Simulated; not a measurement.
**TiRe: stress in a strained cell**

TiRe is deformed so: zz strain of -1 %. What stress and forces result, by LAPW, PAW and all-electron datasets made for the crystal?

Computed with an electronic-structure code (DFT PBEsol, scalar-relativistic, unless a step's input says otherwise).

### Step 1. The structure to begin with

The structure is cubic, space group Pm-3m (No. 221). The conventional cell has a = 3.118 Å, b = 3.118 Å, c = 3.118 Å, α = 90.00°, β = 90.00°, γ = 90.00°. Ti (site symmetry m-3m) is surrounded by 8 Re at 2.70 Å. Re (site symmetry m-3m) is surrounded by 8 Ti at 2.70 Å.

As a file:

```cif
data_structure
_symmetry_space_group_name_H-M 'P 1'
_symmetry_Int_Tables_number 1
_cell_length_a 3.1180
_cell_length_b 3.1180
_cell_length_c 3.1180
_cell_angle_alpha 90.000
_cell_angle_beta 90.000
_cell_angle_gamma 90.000
_cell_volume 30.31
loop_
_atom_site_label
_atom_site_type_symbol
_atom_site_fract_x
_atom_site_fract_y
_atom_site_fract_z
_atom_site_occupancy
Ti1 Ti 0.50000 0.50000 0.50000 1
Re1 Re 0.00000 0.00000 0.00000 1
```

Atoms are numbered in the order of the input: Ti1, Re2.

### Step 2. After the deformation

Space group Pm-3m before, P4/mmm after.

### Step 3. LAPW, all electrons

input.yaml

```yaml
crystal:
  lattice:
    - [3.118, 0.0, 0.0]
    - [0.0, 3.118, 0.0]
    - [0.0, 0.0, 3.08682]
  atoms:
    - { symbol: Ti, position: [0.5, 0.5, 0.5] }
    - { symbol: Re, position: [0.0, 0.0, 0.0] }
kpoints:
  mp_grid: { grid: [13, 13, 13] }
  band_path:
    path:
      - [0.0, 0.0, 0.0]
      - [0.0, 0.5, 0.0]
      - [0.5, 0.5, 0.0]
      - [0.0, 0.0, 0.0]
      - [0.0, 0.0, 0.5]
      - [0.0, 0.5, 0.5]
      - [0.5, 0.5, 0.5]
      - [0.0, 0.0, 0.5]
      - [0.0, 0.5, 0.0]
    npoints: 5
scf:
  occupations: { method: fermi_dirac, width: 0.05 }
hamiltonian:
  xc: pbesol
  pseudopotentials: { kind: all_electron, lapw: { basis_error: 0.001 } }
output:
  forces: true
  stress: true
  eigenvalues: true
```

Run with:

```
> dft run input.yaml --threads 1 --pin off --max-ram 3072MiB --backend cpu --events-out ev --progress --plain --runs-dir out
```

The log of the run (excerpt; [...] marks lines left out):

```text
LAPW: plane waves up to 8.427 Å⁻¹, error target 1.0e-3 eV per atom; small_component_spin mean_spin; Ti in spheres of 1.302 Å, 12 of its electrons in bands, Dirac shells []; Re in spheres of 1.390 Å, 39 of its electrons in bands, Dirac shells []
[...]
Pseudopotentials: kind: all_electron
Pseudopotential: Ti, LAPW, valence charge 12, Koelling and Harmon's equation, gaussian nucleus
Pseudopotential: Re, LAPW, valence charge 39, Koelling and Harmon's equation, gaussian nucleus
Functional definition: PBEsol
[...]
Crystal: 2 atoms, lattice volume = 30.010 Å³
Basis set: ecut = 270.54667063073174 eV, 305 PW (Γ), exchange–correlation at level 2
Bands: 31, of which v1, the nominal top of the filled ones, is band 26 counted from 1 (25 counted from 0)
Symmetry: 16 space group operations
Space group: P4/mmm (ITA 123), of the structure as read, at distance tolerance 3.1e-5 Å
k-points: 196 of 2197
[...]
SCF iter   1: F=—  HF=-477230.922339 eV  |F-HF|=—  |Δ(HF+E_count)|=         —  Δρ=2.92e-2  dr2=1.34e-1  ethr=2.61e-4  ⟨swp⟩=2.7  Hψ=39637  notcnv=0
[...]
the basis was enlarged: its passes take 669.1 KiB over the memory plan, 1 of 1 planned eigensolver slots
[...]
SCF iter   9: F=-477230.509049 eV  HF=-477230.509049 eV  |F-HF|=6.46e-9  |Δ(HF+E_count)|=   1.71e-7  Δρ=8.58e-6  dr2=2.04e-8  ethr=4.15e-9  ⟨swp⟩=2.0  Hψ=18374  notcnv=0
[...]
NSCF: frozen V_eff on 41 k-points
SCF converged after 9 iterations
Free energy (F): -477230.509049 eV
[...]
E sigma→0 (E₀):  -477230.503084 eV
Entropy (-TS):   -0.011931 eV (-5.966 meV/atom)
Fermi energy:    22.519952 eV
[...]
--- Forces (eV/Å), atoms counted from 1 ---
  atom   1  Ti    -0.00000000     0.00000000     0.00000000
  atom   2  Re    -0.00000000     0.00000000     0.00000000
[...]
--- Stress (GPa, compression-positive) ---
       -6.171728       0.000000       0.000000
        0.000000      -6.171728       0.000000
        0.000000       0.000000      -4.324560
  P = ⅓ Tr σ = -5.5560 GPa (-55.560 kbar)
--- Band table (eV; the first three rows and the last of 196) ---
[...]
```

Wall time 69 s (1 thread of Arm Neoverse V1, shared host); peak memory 0.72 GiB.

Read from it: pressure -5.56 GPa; no gap.

### Step 4. PAW on the default files

input.yaml

```yaml
crystal:
  lattice:
    - [3.118, 0.0, 0.0]
    - [0.0, 3.118, 0.0]
    - [0.0, 0.0, 3.08682]
  atoms:
    - { symbol: Ti, position: [0.5, 0.5, 0.5] }
    - { symbol: Re, position: [0.0, 0.0, 0.0] }
kpoints:
  mp_grid: { grid: [13, 13, 13] }
scf:
  occupations: { method: fermi_dirac, width: 0.05 }
hamiltonian:
  xc: pbesol
  pseudopotentials: { kind: paw }
output:
  forces: true
  stress: true
  eigenvalues: true
  efg: { contact_densities: true }
  write_density: true
  write_potential: true
  elf: true
  volumetric_format: npy
```

Run with:

```
> dft run input.yaml --threads 1 --pin off --max-ram 3072MiB --backend cpu --events-out ev --progress --plain --runs-dir out
```

The log of the run (excerpt; [...] marks lines left out):

```text
Re: output.efg is read without spin–orbit coupling, which moves field gradients at and beside such atoms by some per cent and up to a factor of two; PAW files take it under magnetization.noncollinear and magnetization.spin_orbit
[...]
Pseudopotentials: kind: paw
Pseudopotential: Ti, paw, valence charge 12, recommended cutoff 420 eV (normal)
Pseudopotential: Re, paw, valence charge 15, recommended cutoff 420 eV (normal)
[... 1 set-up line as earlier in the session ...]
[...]
Crystal: 2 atoms, lattice volume = 30.010 Å³
Basis set: ecut = 420 eV, 603 PW (Γ), exchange–correlation on 48×48×48 points (8 copies of the dense FFT grid, shifted against one another)
Bands: 18, of which v1, the nominal top of the filled ones, is band 14 counted from 1 (13 counted from 0)
[... 2 set-up lines as earlier in the session ...]
k-points: 196 of 2197
[...]
  atom   1  Ti     0.00000000     0.00000000     0.00000000
  atom   2  Re    -0.00000000    -0.00000000     0.00000000
[...]
--- Stress (GPa, compression-positive) ---
       -6.181812       0.000000       0.000000
        0.000000      -6.181812       0.000000
        0.000000       0.000000      -4.333907
  P = ⅓ Tr σ = -5.5658 GPa (-55.658 kbar)
--- PAW observables at the nuclei: V_zz in 10²¹ V/m², potentials from the cell's mean, atoms counted from 1 ---
  atom   1  Ti V_zz =    -0.034967   η = 0.0000   by run symmetry: allowed
            electrostatic potential = -2540.757090 V   contact ρ = 56644.677777 e/Å³
  atom   2  Re V_zz =    -1.088092   η = 0.0000   by run symmetry: allowed
            electrostatic potential = -15136.451561 V   contact ρ = 9531540.635382 e/Å³
--- Band table (eV; the first three rows and the last of 196) ---
  k-point 0: bands = ["-60.1591", "-36.8243", "-21.9880", "-21.9880", "-21.9759", "-13.1046", "-13.1046", "-13.0941", "11.2653", "14.7065", "14.7269", "18.8574", "18.9641", "18.9641", "21.8234", "21.9493", "23.7851", "23.7851"]
[...]
```

Wall time 10 s (1 thread of Arm Neoverse V1, shared host); peak memory 0.45 GiB.

In short: pressure -5.57 GPa; no gap; Vzz Ti1 -0.03 (η = 0.00), Re2 -1.09 (η = 0.00) (10²¹ V/m²).

Density in a lattice plane of the grid's cell (edges 3.12 and 3.09 Å, at 0.000 of the third edge), which holds Re.

Ten even steps from ' ' (0.19 e/Å³) to '@' (6.86 e/Å³):
```
@@@@@@%%**==::..                  ..::==**%%@@@@
@@@@%%##++--....                  ....--++##%%@@
####**++==::..                      ..::==++**##
++====--::..                          ..::--====
::::::....                              ....::::
....                                          ..
                                                
                                                
                                                
                                                
                                                
                                                
                                                
....                                          ..
::::::....                              ....::::
++====--::..                          ..::--====
####**++==::..                      ..::==++**##
@@@@%%##++--....                  ....--++##%%@@
@@@@@@%%**==::..                  ..::==**%%@@@@
@@@@@@@@**==::..                  ..::==**@@@@@@
```
Columns run along the first of these edges and rows up along the second, over one cell in 24 and 20 even steps from the bottom left corner. Atoms in the plane (fractional): Re at (0.00, 0.00).

ELF in the same plane.

Ten even steps from ' ' (0.21) to '@' (0.73):
```
--++##@@@@##==..    ::--==--::    ..==##@@@@##++
##%%@@@@%%**--..  ..::==++==::..  ..--**%%@@@@%%
@@@@@@@@##++::......--==++==--......::++##@@@@@@
%%%%####++--......::====++====::......--++####%%
======--::....::::--==++++++==--::::....::--====
............::::--==============--::::..........
      ....::--------------------------::....    
......::----======----::::::----======----::....
------======++====--::......::--====++======----
======++++++++====--::......::--====++++++++====
------======++====--::......::--====++======----
......::----======----::::::----======----::....
      ....::--------------------------::....    
............::::--==============--::::..........
======--::....::::--==++++++==--::::....::--====
%%%%####++--......::====++====::......--++####%%
@@@@@@@@##++::......--==++==--......::++##@@@@@@
##%%@@@@%%**--..  ..::==++==::..  ..--**%%@@@@%%
--++##@@@@##==..    ::--==--::    ..==##@@@@##++
  --++@@@@##==..    ..--==--..    ..==##@@@@++--
```
Columns run along the first of these edges and rows up along the second, over one cell in 24 and 20 even steps from the bottom left corner. Atoms in the plane (fractional): Re at (0.00, 0.00).

Both are smooth fields of the valence electrons: close to the nuclei they are not physical.

Maxima of ELF outside the ion cores: 0.50 between the atoms, 1.7 Å from Re.

### Step 5. Datasets made for this crystal

input.yaml: that of step 4 with these lines changed.

```diff
@@ -14,3 +14,3 @@
   xc: pbesol
-  pseudopotentials: { kind: paw }
+  pseudopotentials: { kind: all_electron, datasets: crystal }
 output:
@@ -20,5 +20 @@
   efg: { contact_densities: true }
-  write_density: true
-  write_potential: true
-  elf: true
-  volumetric_format: npy
```

Run with:

```
> dft run input.yaml --threads 1 --pin off --max-ram 3072MiB --backend cpu --events-out ev --progress --plain --runs-dir out
```

The log of the run (excerpt; [...] marks lines left out):

```text
[...]
band count auto-derived: 28 (N_el = 41.0; filled up to band 21; 25 by the electrons, moments and atoms)
Re: output.efg is read without spin–orbit coupling, which moves field gradients at and beside such atoms by some per cent and up to a factor of two; PAW files take it under magnetization.noncollinear and magnetization.spin_orbit
[...]
[... 1 set-up line as earlier in the session ...]
Pseudopotential: Ti, paw, valence charge 12, recommended cutoff 460 eV (normal), Koelling and Harmon's equation, gaussian nucleus
Pseudopotential: Re, paw, valence charge 29, recommended cutoff 460 eV (normal), Koelling and Harmon's equation, gaussian nucleus
[... 1 set-up line as earlier in the session ...]
[...]
Crystal: 2 atoms, lattice volume = 30.010 Å³
Basis set: ecut = 460 eV, 691 PW (Γ), exchange–correlation on 48×48×48 points (8 copies of the dense FFT grid, shifted against one another)
[...]
Fermi energy:    22.519923 eV
[...]
  The terms above E_closure are by the made datasets' own strengths, without shells solved beside the bands.
--- Forces (eV/Å), atoms counted from 1 ---
  atom   1  Ti    -0.00000000    -0.00000000     0.00000000
  atom   2  Re    -0.00000000     0.00000000     0.00000000
[...]
--- Stress (GPa, compression-positive) ---
       -6.170834       0.000000       0.000000
        0.000000      -6.170834       0.000000
        0.000000       0.000000      -4.323872
  P = ⅓ Tr σ = -5.5552 GPa (-55.552 kbar)
--- PAW observables at the nuclei: V_zz in 10²¹ V/m², potentials from the cell's mean, atoms counted from 1 ---
  atom   1  Ti V_zz =    -0.035922   η = 0.0000   by run symmetry: allowed
            electrostatic potential = -2539.275710 V   contact ρ = 56691.610446 e/Å³
  atom   2  Re V_zz =    -1.061750   η = 0.0000   by run symmetry: allowed
            electrostatic potential = -15133.561387 V   contact ρ = 9526500.110478 e/Å³
--- Band table (eV; the first three rows and the last of 196) ---
[... band rows left out ...]
[...]
```

It took 59 s on 1 thread of Arm Neoverse V1, shared host; peak memory 1.1 GiB.

In short: pressure -5.56 GPa; no gap; Vzz Ti1 -0.04 (η = 0.00), Re2 -1.06 (η = 0.00) (10²¹ V/m²).

### Step 6. Stress and forces compared

Stress (GPa, compression positive):

```csv
method,xx,yy,zz,yz,xz,xy
LAPW,-6.17,-6.17,-4.32,0.00,0.00,0.00
PAW,-6.18,-6.18,-4.33,0.00,0.00,0.00
crystal datasets,-6.17,-6.17,-4.32,0.00,0.00,0.00
```

```
          method  pressure (GPa)  Vzz Ti1 (10²¹ V/m²)  Vzz Re2 (10²¹ V/m²)  SCF cycles, all passes
            LAPW           -5.56                    –                    –                       9
             PAW           -5.57                -0.03                -1.09                       6
crystal datasets           -5.56                -0.04                -1.06                      12
```

### Step 7. Outcome

```
                                 quantity                                              value
                                 pressure  LAPW -5.56, PAW -5.57, crystal datasets -5.56 GPa
largest shear or deviatoric stress (LAPW)                                           1.23 GPa
```

**Reading.** The largest part of the stress beyond the pressure is 1.23 GPa in size, in the zz component; the atoms are carried along and not relaxed. No run of the undeformed cell stands beside it, so the pressure holds what the given cell had before the change. PAW: stress within 0.01 GPa of LAPW. Crystal datasets: stress within 0.01 GPa of LAPW. Spin-orbit coupling is left out, though the cell holds Re; in elements this heavy it can shift bands and gaps by tenths of an eV.
